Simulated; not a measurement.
# H₂ on a Ta(111) slab cut from the Im-3m phase: a line through an energy map, part 2 of 2

Aim: follow the energy of H₂ on a Ta(111) slab cut from the Im-3m phase (6 atoms of substrate and one adsorbate in a 1 × 1 cell) along one coordinate, distance H7-H8, with the other held at height of the H2 axis above the plane of Ta6 = 1.73 Å.

DFT PBE, scalar-relativistic, plane waves, PAW. Earlier steps stand in the parts before.

**5. Grid point (0.919 Å, 1.73 Å)**

File input.yaml:

```yaml
crystal:
  lattice:
    - [4.6937283337, 0.0, 0.0]
    - [-2.3468641669, 4.0648879755, 0.0]
    - [0.0, 0.0, 22.4881920917]
  atoms:
    - { symbol: Ta, position: [0.6666666667, 0.3333333333, 0.1778711238] }
    - { symbol: Ta, position: [0.3333333333, 0.6666666667, 0.2204758507] }
    - { symbol: Ta, position: [0.0, 0.0, 0.2630805777] }
    - { symbol: Ta, position: [0.6666666667, 0.3333333333, 0.3023661487] }
    - { symbol: Ta, position: [0.3333333333, 0.6666666667, 0.3395087724] }
    - { symbol: Ta, position: [0.0, 0.0, 0.3774510666] }
    - { symbol: H, position: [-0.0978965904, 0.0, 0.4543803277] }
    - { symbol: H, position: [0.0978965904, 0.0, 0.4543803277] }
basis:
  ecutwfc: 420
kpoints:
  mp_grid: { grid: [6, 6, 1] }
hamiltonian:
  xc: pbe
  pseudopotentials: { kind: paw, paw: { folder: soft_1 } }
scf:
  occupations: { method: gaussian, width: 0.1 }
output:
  forces: true
  eigenvalues: true
efield:
  axis: 3
  dipole_correction: true
  ramp_width: 0.04
```

Run with:

```bash
> dft run input.yaml --threads 1 --pin off --max-ram 3072MiB --backend cpu --events-out ev --progress --plain --runs-dir out
```

The program printed, shortened:

```text
Warning: RAYON_NUM_THREADS=1 ignored (pool sized by the plan → 1); use --threads N
[...]
Pseudopotentials: kind: paw
Pseudopotential: Ta, paw, valence charge 13, recommended cutoff 420 eV (normal), <dir>
Pseudopotential: H, paw, valence charge 1, recommended cutoff 420 eV (normal), <dir>
Functional definition: PBE
[...]
Crystal: 8 atoms, lattice volume = 429.063 Å³
Basis set: ecut = 420 eV, 8337 PW (Γ), exchange–correlation on 64×64×320 points (8 copies of the dense FFT grid, shifted against one another)
Bands: 48, of which v1, the nominal top of the filled ones, is band 40 counted from 1 (39 counted from 0)
Symmetry: 2 space group operations
Space group: Cm (ITA 8), of the structure as read, at distance tolerance 7.5e-5 Å
k-points: 13 of 36 (time reversal used)
[...]
SCF converged after 11 iterations
Free energy (F): -59623.775996 eV
[...]
E sigma→0 (E₀):  -59623.760370 eV
Entropy (-TS):   -0.031254 eV (-3.907 meV/atom)
Fermi energy:    2.134180 eV
Dipole field:    D = -0.016920 V/Å  (p = -0.040119 e·Å, saw-weighted, corrected)
Work function:   Φ+ = 3.8270 eV   Φ− = 3.4465 eV
Levels:          The Fermi level and band energies are counted from a zero that moves with the ramp; work functions are not
[...]
--- Forces (eV/Å), atoms counted from 1 ---
  atom   1  Ta    -0.00000000     0.02900963     1.79536971
  atom   2  Ta    -0.00000000     0.02368609    -0.16580693
  atom   3  Ta     0.00000000    -0.09717466    -2.92704273
  atom   4  Ta    -0.00000000     0.10933993    -0.14052254
  atom   5  Ta    -0.00000000     0.05033796     0.63195340
  atom   6  Ta    -0.00000000     0.07216792    -2.41257438
  atom   7  H      0.54853234    -0.09368091     1.60936962
  atom   8  H     -0.54853234    -0.09368091     1.60936962
[...]
--- Band table (eV; the first three rows and the last of 13) ---
[...]
```

It took 15 s on 1 thread of Intel Xeon 6975P-C (Granite Rapids), shared host; peak memory 0.62 GiB.

This gives work function 3.83 eV (top face), 3.45 eV (bottom face); dipole along +c -0.040 e·Å per cell.

**6. Grid point (1.495 Å, 1.73 Å)**

input.yaml: that of step 5 with these lines changed.

```diff
@@ -12,4 +12,4 @@
     - { symbol: Ta, position: [0.0, 0.0, 0.3774510666] }
-    - { symbol: H, position: [-0.0978965904, 0.0, 0.4543803277] }
-    - { symbol: H, position: [0.0978965904, 0.0, 0.4543803277] }
+    - { symbol: H, position: [-0.1592550627, 0.0, 0.4543803277] }
+    - { symbol: H, position: [0.1592550627, 0.0, 0.4543803277] }
 basis:
```

Run with:

```bash
> dft run input.yaml --threads 1 --pin off --max-ram 3072MiB --backend cpu --events-out ev --progress --plain --runs-dir out
```

The program printed, shortened:

```text
Warning: RAYON_NUM_THREADS=1 ignored (pool sized by the plan → 1); use --threads N
[...]
[... 4 set-up lines as earlier in the session ...]
[...]
Crystal: 8 atoms, lattice volume = 429.063 Å³
Basis set: ecut = 420 eV, 8337 PW (Γ), exchange–correlation on 64×64×320 points (8 copies of the dense FFT grid, shifted against one another)
Bands: 48, of which v1, the nominal top of the filled ones, is band 40 counted from 1 (39 counted from 0)
[... 2 set-up lines as earlier in the session ...]
k-points: 13 of 36 (time reversal used)
[...]
SCF converged after 12 iterations
Free energy (F): -59623.326413 eV
[...]
E sigma→0 (E₀):  -59623.301444 eV
Entropy (-TS):   -0.049937 eV (-6.242 meV/atom)
Fermi energy:    1.483849 eV
Dipole field:    D = -0.088831 V/Å  (p = -0.210632 e·Å, saw-weighted, corrected)
Work function:   Φ+ = 5.4800 eV   Φ− = 3.4824 eV
Levels:          The Fermi level and band energies are counted from a zero that moves with the ramp; work functions are not
[...]
--- Forces (eV/Å), atoms counted from 1 ---
  atom   1  Ta    -0.00000000     0.02019766     1.83047438
  atom   2  Ta    -0.00000000     0.05616929    -0.20915147
  atom   3  Ta     0.00000000    -0.15418213    -3.06531549
  atom   4  Ta    -0.00000000     0.20714402    -0.22471832
  atom   5  Ta    -0.00000000     0.10535132     0.78319631
  atom   6  Ta    -0.00000000     0.13803977     1.00499585
  atom   7  H      0.52198914    -0.18635967    -0.05975478
  atom   8  H     -0.52198914    -0.18635967    -0.05975478
[...]
--- Band table (eV; the first three rows and the last of 13) ---
[...]
```

Run time: 17 s. Hardware: 1 thread of Intel Xeon 6975P-C (Granite Rapids), shared host; peak memory 0.62 GiB.

Read from this run: work function 5.48 eV (top face), 3.48 eV (bottom face); dipole along +c -0.211 e·Å per cell.

**7. Point (1.849 Å, 1.73 Å)**

input.yaml: that of step 6 with these lines changed.

```diff
@@ -12,4 +12,4 @@
     - { symbol: Ta, position: [0.0, 0.0, 0.3774510666] }
-    - { symbol: H, position: [-0.1592550627, 0.0, 0.4543803277] }
-    - { symbol: H, position: [0.1592550627, 0.0, 0.4543803277] }
+    - { symbol: H, position: [-0.1969649571, 0.0, 0.4543803277] }
+    - { symbol: H, position: [0.1969649571, 0.0, 0.4543803277] }
 basis:
```

Run with:

```bash
> dft run input.yaml --threads 1 --pin off --max-ram 3072MiB --backend cpu --events-out ev --progress --plain --runs-dir out
```

The program printed, shortened:

```text
Warning: RAYON_NUM_THREADS=1 ignored (pool sized by the plan → 1); use --threads N
[...]
[... 4 set-up lines as earlier in the session ...]
[...]
Crystal: 8 atoms, lattice volume = 429.063 Å³
Basis set: ecut = 420 eV, 8337 PW (Γ), exchange–correlation on 64×64×320 points (8 copies of the dense FFT grid, shifted against one another)
Bands: 48, of which v1, the nominal top of the filled ones, is band 40 counted from 1 (39 counted from 0)
[... 2 set-up lines as earlier in the session ...]
k-points: 13 of 36 (time reversal used)
[...]
SCF converged after 12 iterations
Free energy (F): -59623.162183 eV
[...]
E sigma→0 (E₀):  -59623.134231 eV
Entropy (-TS):   -0.055904 eV (-6.988 meV/atom)
Fermi energy:    1.219274 eV
Dipole field:    D = -0.117006 V/Å  (p = -0.277440 e·Å, saw-weighted, corrected)
Work function:   Φ+ = 6.1379 eV   Φ− = 3.5066 eV
Levels:          The Fermi level and band energies are counted from a zero that moves with the ramp; work functions are not
[...]
--- Forces (eV/Å), atoms counted from 1 ---
  atom   1  Ta    -0.00000000     0.01717864     1.84019581
  atom   2  Ta    -0.00000000     0.07285290    -0.26377491
  atom   3  Ta     0.00000000    -0.17130859    -2.95103028
  atom   4  Ta    -0.00000000     0.23040294    -0.24630622
  atom   5  Ta    -0.00000000     0.15932068     0.96976667
  atom   6  Ta    -0.00000000     0.17337681     2.12965997
  atom   7  H      0.46306435    -0.24090933    -0.73926306
  atom   8  H     -0.46306435    -0.24090933    -0.73926306
[...]
--- Band table (eV; the first three rows and the last of 13) ---
[...]
```

Run time: 16 s. Hardware: 1 thread of Intel Xeon 6975P-C (Granite Rapids), shared host; peak memory 0.62 GiB.

This gives work function 6.14 eV (top face), 3.51 eV (bottom face); dipole along +c -0.277 e·Å per cell.

**8. Point (2.235 Å, 1.73 Å)**

input.yaml: that of step 7 with these lines changed.

```diff
@@ -12,4 +12,4 @@
     - { symbol: Ta, position: [0.0, 0.0, 0.3774510666] }
-    - { symbol: H, position: [-0.1969649571, 0.0, 0.4543803277] }
-    - { symbol: H, position: [0.1969649571, 0.0, 0.4543803277] }
+    - { symbol: H, position: [-0.2380836556, 0.0, 0.4543803277] }
+    - { symbol: H, position: [0.2380836556, 0.0, 0.4543803277] }
 basis:
```

Run with:

```bash
> dft run input.yaml --threads 1 --pin off --max-ram 3072MiB --backend cpu --events-out ev --progress --plain --runs-dir out
```

The program printed, shortened:

```text
[...]
SCF converged after 12 iterations
Free energy (F): -59622.959361 eV
[...]
E sigma→0 (E₀):  -59622.928214 eV
Entropy (-TS):   -0.062294 eV (-7.787 meV/atom)
Fermi energy:    1.102146 eV
Dipole field:    D = -0.129544 V/Å  (p = -0.307169 e·Å, saw-weighted, corrected)
Work function:   Φ+ = 6.4334 eV   Φ− = 3.5202 eV
Levels:          The Fermi level and band energies are counted from a zero that moves with the ramp; work functions are not
[...]
--- Forces (eV/Å), atoms counted from 1 ---
  atom   1  Ta    -0.00000000     0.00631533     1.82860232
  atom   2  Ta    -0.00000000     0.08627475    -0.34219199
  atom   3  Ta     0.00000000    -0.15524528    -2.72029025
  atom   4  Ta    -0.00000000     0.25630403    -0.23787672
  atom   5  Ta    -0.00000000     0.19740938     1.16025733
  atom   6  Ta    -0.00000000     0.20519498     2.60928529
  atom   7  H      0.59124365    -0.29812899    -1.14889634
  atom   8  H     -0.59124365    -0.29812899    -1.14889634
[...]
--- Band table (eV; the first three rows and the last of 13) ---
[...]
```

It took 16 s on 1 thread of Intel Xeon 6975P-C (Granite Rapids), shared host; peak memory 0.62 GiB.

This gives work function 6.43 eV (top face), 3.52 eV (bottom face); dipole along +c -0.307 e·Å per cell.

**9. Grid point (2.650 Å, 1.73 Å)**

input.yaml: that of step 8 with these lines changed.

```diff
@@ -12,4 +12,4 @@
     - { symbol: Ta, position: [0.0, 0.0, 0.3774510666] }
-    - { symbol: H, position: [-0.2380836556, 0.0, 0.4543803277] }
-    - { symbol: H, position: [0.2380836556, 0.0, 0.4543803277] }
+    - { symbol: H, position: [-0.2822915827, 0.0, 0.4543803277] }
+    - { symbol: H, position: [0.2822915827, 0.0, 0.4543803277] }
 basis:
```

Run with:

```bash
> dft run input.yaml --threads 1 --pin off --max-ram 3072MiB --backend cpu --events-out ev --progress --plain --runs-dir out
```

The program printed, shortened:

```text
[...]
SCF converged after 12 iterations
Free energy (F): -59622.708672 eV
[...]
E sigma→0 (E₀):  -59622.675708 eV
Entropy (-TS):   -0.065928 eV (-8.241 meV/atom)
Fermi energy:    1.160772 eV
Dipole field:    D = -0.123820 V/Å  (p = -0.293595 e·Å, saw-weighted, corrected)
Work function:   Φ+ = 6.3067 eV   Φ− = 3.5222 eV
Levels:          The Fermi level and band energies are counted from a zero that moves with the ramp; work functions are not
[...]
--- Forces (eV/Å), atoms counted from 1 ---
  atom   1  Ta     0.00000000    -0.00788636     1.81552500
  atom   2  Ta    -0.00000000     0.08651399    -0.41082841
  atom   3  Ta     0.00000000    -0.10342743    -2.45029806
  atom   4  Ta    -0.00000000     0.29238488    -0.22138601
  atom   5  Ta    -0.00000000     0.18703863     1.25032142
  atom   6  Ta    -0.00000000     0.22156707     2.53671620
  atom   7  H      0.55050537    -0.33810178    -1.26005823
  atom   8  H     -0.55050537    -0.33810178    -1.26005823
[...]
--- Band table (eV; the first three rows and the last of 13) ---
[...]
```

Run time: 15 s. Hardware: 1 thread of Intel Xeon 6975P-C (Granite Rapids), shared host; peak memory 0.62 GiB.

From the log: work function 6.31 eV (top face), 3.52 eV (bottom face); dipole along +c -0.294 e·Å per cell.

**10. Results**

What follows sums up all 2 parts.

| distance H7-H8 (Å) | step | energy (eV) | slope (eV per Å) |
| --- | --- | --- | --- |
| 0.650 | 3 | 0.48 | −6.4 |
| 0.750 | 4 | 0.08 | −2.1 |
| 0.919 | 5 | 0.00 | 0.5 |
| 1.181 | – | 0.23 | 0.9 |
| 1.495 | 6 | 0.45 | 0.5 |
| 1.849 | 7 | 0.61 | 0.5 |
| 2.235 | 8 | 0.82 | 0.6 |
| 2.650 | 9 | 1.07 | 0.6 |

Energies count from the lowest point of the line. Rows without a step come from runs not printed here or follow by symmetry. Slopes come from the forces (and the stress, where the cell changes), not from differences of energies.

Of the points computed the energy is lowest at 0.919 Å. The highest point computed, at 2.650 Å, lies 1.07 eV above the lowest. This is one cut through a surface in two coordinates; the map's lowest point lies off it. The runs have no spin polarisation; an open-shell atom or a torn bond's fragment regains its moment more than about 2.3 Å from its partners, so points where that holds lie too high, by up to some tenths of an eV; an intact closed-shell molecule is not affected. The runs treat Ta without spin-orbit coupling.
